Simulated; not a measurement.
# H2O on SnSe2 (001), part 3 of 4

Aim: for SnSe2, adsorb H2O from several starts and take the binding apart.

DFT PBE+D3(BJ), scalar-relativistic, plane waves, PAW.

**4. H2O, donor, over a hollow (nearest Se) site**

The COD entry's cell or inner coordinates are ideal or old and differ from later refinements, so a difference from it is no clean test against experiment.

Input file input.yaml:

```yaml
crystal:
  lattice:
    - [7.6780971925, 0.0, 0.0]
    - [-3.8390485963, 6.6494272215, 0.0]
    - [0.0, 0.0, 21.7942039983]
  atoms:
    - { symbol: Se, position: [0.3333333333, 0.1666666667, 0.3670700706] }
    - { symbol: Se, position: [0.3333333333, 0.6666666667, 0.3670700706] }
    - { symbol: Se, position: [0.8333333333, 0.1666666667, 0.3670700706] }
    - { symbol: Se, position: [0.8333333333, 0.6666666667, 0.3670700706] }
    - { symbol: Sn, position: [0.0, 0.0, 0.4402088739] }
    - { symbol: Sn, position: [0.0, 0.5, 0.4402088739] }
    - { symbol: Sn, position: [0.5, 0.0, 0.4402088739] }
    - { symbol: Sn, position: [0.5, 0.5, 0.4402088739] }
    - { symbol: Se, position: [0.1666666667, 0.3333333333, 0.5133476772] }
    - { symbol: Se, position: [0.1666666667, 0.8333333333, 0.5133476772] }
    - { symbol: Se, position: [0.6666666667, 0.3333333333, 0.5133476772] }
    - { symbol: Se, position: [0.6666666667, 0.8333333333, 0.5133476772] }
    - { symbol: O, position: [0.3333333333, 0.6666666667, 0.5647374871] }
    - { symbol: H, position: [0.2529408391, 0.7009951092, 0.5925522217] }
    - { symbol: H, position: [0.4137258275, 0.6323382242, 0.5925522217] }
    - { symbol: O, position: [0.8333333333, 1.1666666667, 0.567031675] }
    - { symbol: H, position: [0.7159523793, 1.0997647387, 0.5948464096] }
    - { symbol: H, position: [0.9507142874, 1.2335685946, 0.5948464096] }
basis:
  ecutwfc: 420
kpoints:
  mp_grid: { grid: [3, 3, 1] }
hamiltonian:
  xc: pbe
  dispersion: d3bj
scf:
  occupations: { method: gaussian, width: 0.05 }
output:
  forces: true
  eigenvalues: true
  write_density: true
  write_potential: true
  elf: true
  volumetric_format: npy
relax:
  adjacent_minimum: "off"
  f_tol: 0.04
  max_steps: 100
  constraints: [{ sites: [0, 1, 2, 3] }]
efield:
  axis: 3
  dipole_correction: true
  ramp_width: 0.04
```

On the command line:

```
dft run input.yaml --threads 4 --pin off --max-ram 10240MiB --backend cpu --events-out ev --progress --plain --runs-dir out
```

What it wrote, shortened:

```text
[...]
relax step  35: F+E_penalty+E_count = -69055.51233242 eV  Δ(F+E_penalty+E_count) = -8.178e-4 eV  max|allowed force component| = 2.488e-2 eV/Å  Δτ_max = 0.0278 Å  (8 SCF iters, accepted)
WARN: The output density's exchange-correlation potential varies sharply where the density is thin. Do not read a vacuum level from v_tot or v_xc, or from such a field of the output density. On a cell that repeats whose density bears no net charge and no dipole along the vacuum's axis use [...]
SCF converged after 8 iterations
[...]
    - { symbol: Se, position: [0.668268745434964, 0.832897280816249, 0.5130314910129916] }
    - { symbol: O, position: [0.3888989203768855, 0.7878106303611375, 0.6498899318191558] }
    - { symbol: H, position: [0.304838284761201, 0.8028745647308893, 0.6191654403338299] }
    - { symbol: H, position: [0.3861113998711635, 0.6645315751860449, 0.6379298881325963] }
    - { symbol: O, position: [0.7896502319353391, 1.1244579345224326, 0.6386612351845986] }
    - { symbol: H, position: [0.6529922566252007, 1.0104070403480818, 0.6450008135224758] }
    - { symbol: H, position: [0.8172868947495859, 1.2046703193843664, 0.6755458590215216] }
```

It took 13 min on 4 threads of Arm Neoverse V2, shared host; peak memory 2.9 GiB.

The relaxation lowered the energy by 2.948 eV over 35 steps; the largest move was 2.02 Å.

From the log: gap on the mesh 0.77 eV; ionisation potential 6.00 eV; electron affinity 5.23 eV.

Density in a lattice plane of the grid's cell (edges 7.68 and 21.79 Å, at 0.001 of the third edge), which holds Sn and H.

Ten even steps from ' ' (0.00 e/Å³) to '@' (13.02 e/Å³):
```
                
                
                
                
                
                
                
                
                
                
@@      @@      
                
                
                
                
                
                
                
                
                
```
Columns run along the first of these edges and rows up along the second, over one cell in 8 and 20 even steps from the bottom left corner. Atoms in the plane (fractional): Sn at (1.00, 0.44), Sn at (0.50, 0.44), H at (0.65, 0.65).

ELF in the same plane.

Ten even steps from '0' (0.00) to '9' (0.94):
```
00000000
00000000
00000000
00000000
00000000
00000012
00000975
00100010
03720262
24742474
02120212
23532353
04740474
01410141
00000000
00000000
00000000
00000000
00000000
00000000
```
Columns run along the first of these edges and rows up along the second, over one cell in 8 and 20 even steps from the bottom left corner. Atoms in the plane (fractional): Sn at (1.00, 0.44), Sn at (0.50, 0.44), H at (0.65, 0.65).

Both are smooth fields of the valence electrons: close to the nuclei they are not physical.

Outside the cores ELF peaks at 0.99 at H; 0.91 beside O, off the lines to its neighbours, 0.7 Å from O; 0.90 on the O–H line, 0.7 Å from O.

**5. The lowest end once more, with its density**

Input file input.yaml:

```yaml
crystal:
  lattice:
    - [7.6780971925, 0.0, 0.0]
    - [-3.8390485963, 6.6494272215, 0.0]
    - [0.0, 0.0, 21.7942039983]
  atoms:
    - { symbol: Se, position: [0.3333333333, 0.1666666667, 0.3670700706] }
    - { symbol: Se, position: [0.3333333333, 0.6666666667, 0.3670700706] }
    - { symbol: Se, position: [0.8333333333, 0.1666666667, 0.3670700706] }
    - { symbol: Se, position: [0.8333333333, 0.6666666667, 0.3670700706] }
    - { symbol: Sn, position: [-0.0003960272, 0.0008923876, 0.4396885973] }
    - { symbol: Sn, position: [-0.0005829747, 0.4992395201, 0.4402409184] }
    - { symbol: Sn, position: [0.5005392813, -0.0001001054, 0.4403344038] }
    - { symbol: Sn, position: [0.5000679438, 0.4997379757, 0.4407590313] }
    - { symbol: Se, position: [0.1666890874, 0.3339854455, 0.5136599407] }
    - { symbol: Se, position: [0.1664285738, 0.8335364782, 0.5132552913] }
    - { symbol: Se, position: [0.6661451837, 0.3332170076, 0.5135997006] }
    - { symbol: Se, position: [0.6682687454, 0.8328972808, 0.513031491] }
    - { symbol: O, position: [0.3888989204, 0.7878106304, 0.6498899318] }
    - { symbol: H, position: [0.3048382848, 0.8028745647, 0.6191654403] }
    - { symbol: H, position: [0.3861113999, 0.6645315752, 0.6379298881] }
    - { symbol: O, position: [0.7896502319, 1.1244579345, 0.6386612352] }
    - { symbol: H, position: [0.6529922566, 1.0104070403, 0.6450008135] }
    - { symbol: H, position: [0.8172868947, 1.2046703194, 0.675545859] }
basis:
  ecutwfc: 420
kpoints:
  mp_grid: { grid: [3, 3, 1] }
hamiltonian:
  xc: pbe
  dispersion: d3bj
scf:
  occupations: { method: gaussian, width: 0.05 }
output:
  forces: true
  eigenvalues: true
  write_density: true
  volumetric_format: npy
efield:
  axis: 3
  dipole_correction: true
  ramp_width: 0.04
```

On the command line:

```
dft run input.yaml --threads 4 --pin off --max-ram 10240MiB --backend cpu --events-out ev --progress --plain --runs-dir out
```

What it wrote:

```text
[... 42 lines left out ...]
SCF 1 converged in 10 iterations: F = -69055.512332 eV  dr2 = 6.03e-9
SCF converged after 10 iterations
Free energy (F): -69055.512332 eV
Harris-Foulkes:  -69055.512332 eV  (|F-HF|=9.91e-9)
Internal energy: -69055.512332 eV  (E = F + TS)
E sigma→0 (E₀):  -69055.512332 eV
Fermi energy:    -1.502918 eV
Dipole field:    D = 0.000135 V/Å  (p = 0.000833 e·Å, saw-weighted, corrected)
Work function:   Φ+ = 5.6131 eV   Φ− = 5.6160 eV
Levels:          The Fermi level and band energies are counted from a zero that moves with the ramp; work functions are not
--- Per-component energies (eV) ---
  E_band       = -5394.909199
  E_kinetic    = 2099.761059
  E_local      = -158976.628463  (includes V_loc(G=0)·N_el)
  E_nonlocal   = -4786.451387
  E_hartree    = 78718.677892
  E_xc         = -2538.051261
  E_vxc        = -1393.319306  (∫ρ·V_xc dr)
  E_paw        = -32174.731146  (= ΣΔE_a)
  E_vpaw       = 224.337635  (= ΣTr[D̂ρ^β])
  E_aug_tail   = -0.004807  (compensation charges beyond the density's cutoff)
  E_efield     = 0.000000  (sawtooth field / dipole correction)
  E_vefield    = 0.038222  (∫n·V_field dr)
  E_ewald      = 48605.180530
  E_disp       = -3.264750  (pairwise vdW)
  E_smearing   = -0.000000  (= −TS)
  E_closure    = -0.000000  (closes the sum)
  Σ components = -69055.512332   (vs F -69055.512332, Δ=0.00e0)
--- Forces (eV/Å), atoms counted from 1 ---
  atom   1  Se    -0.00448249    -0.04188219     0.01918224
  atom   2  Se    -0.02652087     0.00710342     0.02768051
  atom   3  Se    -0.01650669     0.01362615    -0.04188243
  atom   4  Se     0.05548591     0.01653257    -0.00118050
  atom   5  Sn    -0.00271232     0.00019729     0.00113262
  atom   6  Sn     0.00075883     0.00048133    -0.00119193
  atom   7  Sn     0.00092067     0.00143958     0.00428690
  atom   8  Sn     0.00199459     0.00001074    -0.00121576
  atom   9  Se     0.00003278    -0.00097927    -0.00105420
  atom  10  Se     0.00199206     0.00083488     0.00034974
  atom  11  Se    -0.00159568     0.00119258    -0.00130373
  atom  12  Se    -0.00063733    -0.00004303     0.00007500
  atom  13  O      0.00883767    -0.00248198     0.00556243
  atom  14  H     -0.00189589    -0.00000786    -0.00437443
  atom  15  H     -0.00707578     0.00561988     0.00182061
  atom  16  O     -0.01551693     0.00213272     0.02504214
  atom  17  H      0.00339130    -0.00069623    -0.01062648
  atom  18  H      0.00352695    -0.00307820    -0.02228914
  max |Σ_I F_I| component: 1.36e-5 eV/Å
--- Band table (eV; the first three rows and the last of 5) ---
  k-point 0: bands = ["-48.5787", "-48.5786", "-48.5738", "-48.5736", "-48.5559", "-48.5549", "-48.5519", "-48.5513", "-48.5507", "-48.5505", "-48.5485", "-48.5470", "-48.5461", "-48.5440", "-48.5439", "-48.5416", "-48.5415", "-48.5374", "-48.5327", "-48.5320", "-48.5286", "-48.5282", "-48.5259", "-48.5239", "-48.5238", "-48.5217", "-48.5193", "-48.5180", "-48.5153", "-48.5145", "-48.5143", "-48.5118", "-48.5086", "-48.5050", "-48.5045", "-48.5040", "-48.5021", "-48.5009", "-48.4938", "-48.4910", "-23.0929", "-23.0787", "-23.0670", "-23.0388", "-23.0327", "-23.0218", "-23.0195", "-23.0105", "-23.0089", "-23.0010", "-22.9965", "-22.9924", "-22.9801", "-22.9789", "-22.9704", "-22.9623", "-22.9612", "-22.9280", "-22.9259", "-22.9163", "-21.7031", "-20.6113", "-15.3409", "-14.0433", "-13.8888", "-13.8536", "-13.8362", "-13.5080", "-13.4689", "-13.4553", "-9.4219", "-8.8586", "-8.8414", "-8.8218", "-8.5367", "-7.5071", "-6.2551", "-6.2300", "-6.2213", "-5.9879", "-4.8593", "-4.1896", "-4.1663", "-4.1558", "-4.0809", "-4.0746", "-4.0694", "-3.7064", "-3.0007", "-2.8265", "-2.6696", "-2.5670", "-2.4703", "-2.3513", "-2.3447", "-2.2206", "-2.2126", "-2.2078", "-1.9612", "-1.9589", "-1.1185", "-1.1127", "-1.0282", "-0.3004", "1.2104", "2.1901", "2.1953", "2.2168", "2.7222", "2.7288", "2.8815", "3.4665", "3.4884", "3.5188", "3.7169", "3.7279", "3.7478", "3.7694", "3.8626", "3.8734"]
  k-point 1: bands = ["-48.5787", "-48.5786", "-48.5738", "-48.5736", "-48.5559", "-48.5549", "-48.5519", "-48.5513", "-48.5507", "-48.5505", "-48.5485", "-48.5470", "-48.5461", "-48.5440", "-48.5439", "-48.5416", "-48.5415", "-48.5374", "-48.5327", "-48.5320", "-48.5286", "-48.5282", "-48.5259", "-48.5239", "-48.5237", "-48.5217", "-48.5193", "-48.5180", "-48.5153", "-48.5145", "-48.5143", "-48.5118", "-48.5086", "-48.5050", "-48.5045", "-48.5040", "-48.5021", "-48.5009", "-48.4938", "-48.4910", "-23.0820", "-23.0705", "-23.0531", "-23.0424", "-23.0324", "-23.0247", "-23.0172", "-23.0154", "-23.0043", "-22.9976", "-22.9952", "-22.9920", "-22.9870", "-22.9813", "-22.9769", "-22.9683", "-22.9671", "-22.9312", "-22.9284", "-22.9177", "-21.7030", "-20.6115", "-15.0846", "-14.4146", "-13.9494", "-13.8994", "-13.8625", "-13.5342", "-13.4408", "-13.3963", "-9.4222", "-8.7337", "-8.7083", "-8.5303", "-8.2496", "-7.5971", "-6.0720", "-5.8882", "-5.8547", "-5.6284", "-4.9506", "-4.8748", "-4.8067", "-4.2743", "-4.2568", "-4.1065", "-4.0243", "-3.7805", "-3.7111", "-3.1236", "-3.0084", "-2.9408", "-2.8962", "-2.8446", "-2.7179", "-2.5636", "-2.4503", "-2.3276", "-2.0948", "-1.8928", "-0.5804", "-0.2374", "-0.2028", "0.3400", "1.9417", "2.2819", "2.9043", "3.0152", "3.0684", "3.2570", "3.3644", "3.3873", "3.4479", "3.5228", "3.8033", "3.9502", "3.9562", "4.1357", "4.3302", "4.4699"]
  k-point 2: bands = ["-48.5787", "-48.5786", "-48.5738", "-48.5736", "-48.5559", "-48.5549", "-48.5519", "-48.5513", "-48.5507", "-48.5505", "-48.5485", "-48.5470", "-48.5461", "-48.5440", "-48.5439", "-48.5416", "-48.5415", "-48.5374", "-48.5327", "-48.5320", "-48.5286", "-48.5282", "-48.5259", "-48.5239", "-48.5238", "-48.5217", "-48.5193", "-48.5180", "-48.5153", "-48.5145", "-48.5143", "-48.5118", "-48.5086", "-48.5050", "-48.5045", "-48.5040", "-48.5021", "-48.5009", "-48.4938", "-48.4910", "-23.0818", "-23.0701", "-23.0538", "-23.0432", "-23.0320", "-23.0244", "-23.0167", "-23.0152", "-23.0041", "-22.9980", "-22.9967", "-22.9906", "-22.9871", "-22.9820", "-22.9756", "-22.9686", "-22.9673", "-22.9311", "-22.9286", "-22.9177", "-21.7030", "-20.6115", "-15.0846", "-14.4148", "-13.9417", "-13.9115", "-13.8583", "-13.5343", "-13.4314", "-13.4056", "-9.4212", "-8.7291", "-8.7103", "-8.5365", "-8.2462", "-7.5956", "-6.0737", "-5.8863", "-5.8462", "-5.6378", "-4.9619", "-4.8747", "-4.7950", "-4.2826", "-4.2643", "-4.1105", "-4.0220", "-3.7779", "-3.6957", "-3.1237", "-3.0088", "-2.9601", "-2.8930", "-2.8164", "-2.7319", "-2.5485", "-2.4698", "-2.3262", "-2.0931", "-1.8914", "-0.5831", "-0.2367", "-0.1997", "0.3388", "1.9392", "2.2826", "2.9444", "3.0250", "3.0547", "3.2534", "3.3442", "3.3698", "3.4389", "3.5238", "3.8070", "3.9436", "3.9535", "4.1329", "4.2874", "4.4767"]
  k-point 4: bands = ["-48.5787", "-48.5786", "-48.5738", "-48.5736", "-48.5559", "-48.5549", "-48.5519", "-48.5513", "-48.5507", "-48.5505", "-48.5485", "-48.5470", "-48.5461", "-48.5440", "-48.5439", "-48.5416", "-48.5415", "-48.5374", "-48.5327", "-48.5320", "-48.5286", "-48.5282", "-48.5259", "-48.5239", "-48.5237", "-48.5217", "-48.5193", "-48.5180", "-48.5153", "-48.5145", "-48.5143", "-48.5118", "-48.5086", "-48.5050", "-48.5045", "-48.5040", "-48.5021", "-48.5009", "-48.4938", "-48.4910", "-23.0789", "-23.0671", "-23.0599", "-23.0500", "-23.0273", "-23.0214", "-23.0169", "-23.0128", "-23.0061", "-23.0028", "-22.9965", "-22.9882", "-22.9867", "-22.9834", "-22.9712", "-22.9688", "-22.9686", "-22.9300", "-22.9298", "-22.9185", "-21.7031", "-20.6113", "-15.0846", "-14.4150", "-13.9390", "-13.9155", "-13.8575", "-13.5355", "-13.4265", "-13.4082", "-9.4243", "-8.7219", "-8.7143", "-8.5439", "-8.2436", "-7.5953", "-6.0585", "-5.8884", "-5.8833", "-5.6173", "-4.9594", "-4.8819", "-4.7743", "-4.2662", "-4.2623", "-4.1275", "-4.0327", "-3.7834", "-3.6810", "-3.1067", "-3.0049", "-2.9680", "-2.8983", "-2.8688", "-2.6946", "-2.5289", "-2.4055", "-2.3898", "-2.0959", "-1.8940", "-0.5815", "-0.2341", "-0.2119", "0.3382", "1.9391", "2.2658", "2.8831", "3.0361", "3.0551", "3.2595", "3.3264", "3.4244", "3.4344", "3.5429", "3.8110", "3.9365", "3.9613", "4.1394", "4.3868", "4.4817"]
```

It took 24 s on 4 threads of Arm Neoverse V2, shared host; peak memory 2.8 GiB.

From the log: gap on the mesh 0.77 eV; ionisation potential 6.00 eV; electron affinity 5.23 eV.

Plane-averaged electrostatic potential energy of an electron across the slab, counted from the valence-band top:

z (Å), V (eV) and a bar:
```
     2.03       6.00 ##############################
     2.32       6.00 ##############################
     2.91       6.00 ##############################
     3.20       6.00 ##############################
     3.49       6.00 ##############################
     4.07       6.00 ##############################
     4.36       6.00 ##############################
     4.65       6.00 ##############################
     4.94       6.00 ##############################
     5.52       5.98 ##############################
     5.81       5.94 ##############################
     6.10       5.86 ##############################
     6.68       5.18 ###########################
     6.97       4.02 ########################
     7.26       1.31 ################
     7.85      -1.63 #######
     8.14      -2.23 #####
     8.43      -2.93 ###
     9.01      -3.45 #
     9.30      -1.89 ######
     9.59      -0.70 ##########
     9.88      -1.83 ######
    10.46      -3.82 
    10.75      -2.97 ###
    11.04      -2.26 #####
    11.62      -0.79 #########
    11.91       1.21 ###############
    12.20       3.95 ########################
    12.79       5.54 #############################
    13.08       5.51 ############################
    13.37       4.74 ##########################
    13.66       3.38 ######################
    14.24       2.92 #####################
    14.53       4.21 #########################
    14.82       5.14 ###########################
    15.40       5.90 ##############################
    15.69       5.96 ##############################
    15.98       5.99 ##############################
    16.56       6.00 ##############################
    16.85       6.00 ##############################
    17.14       6.00 ##############################
    17.73       6.00 ##############################
    18.02       6.00 ##############################
    18.31       6.00 ##############################
    18.60       6.00 ##############################
    19.18       6.00 ##############################
    19.47       6.00 ##############################
    19.76       6.00 ##############################
    20.34       6.00 ##############################
    20.63       6.00 ##############################
```

Density in a lattice plane of the grid's cell (edges 7.68 and 21.79 Å, at 0.001 of the third edge), which holds Sn and H. It is the smooth density of the valence electrons, not physical close to the nuclei.

Values in e/Å³, 12 rows by 6 columns:
```
0.00 0.00 0.00 0.00 0.00 0.00
0.00 0.00 0.00 0.00 0.00 0.00
0.00 0.00 0.00 0.00 0.00 0.00
0.00 0.00 0.00 0.04 0.44 0.08
0.00 0.02 0.02 0.01 0.04 0.03
0.17 0.25 0.25 0.17 0.24 0.25
5.48 0.22 0.21 4.96 0.22 0.22
0.02 0.11 0.11 0.02 0.10 0.11
0.00 0.00 0.00 0.00 0.00 0.00
0.00 0.00 0.00 0.00 0.00 0.00
0.00 0.00 0.00 0.00 0.00 0.00
0.00 0.00 0.00 0.00 0.00 0.00
```
Columns run along the first of these edges and rows up along the second, over one cell in 6 and 12 even steps from the bottom left corner. Atoms in the plane (fractional): Sn at (1.00, 0.44), Sn at (0.50, 0.44), H at (0.65, 0.65).

(Continued in part 4 of 4.)
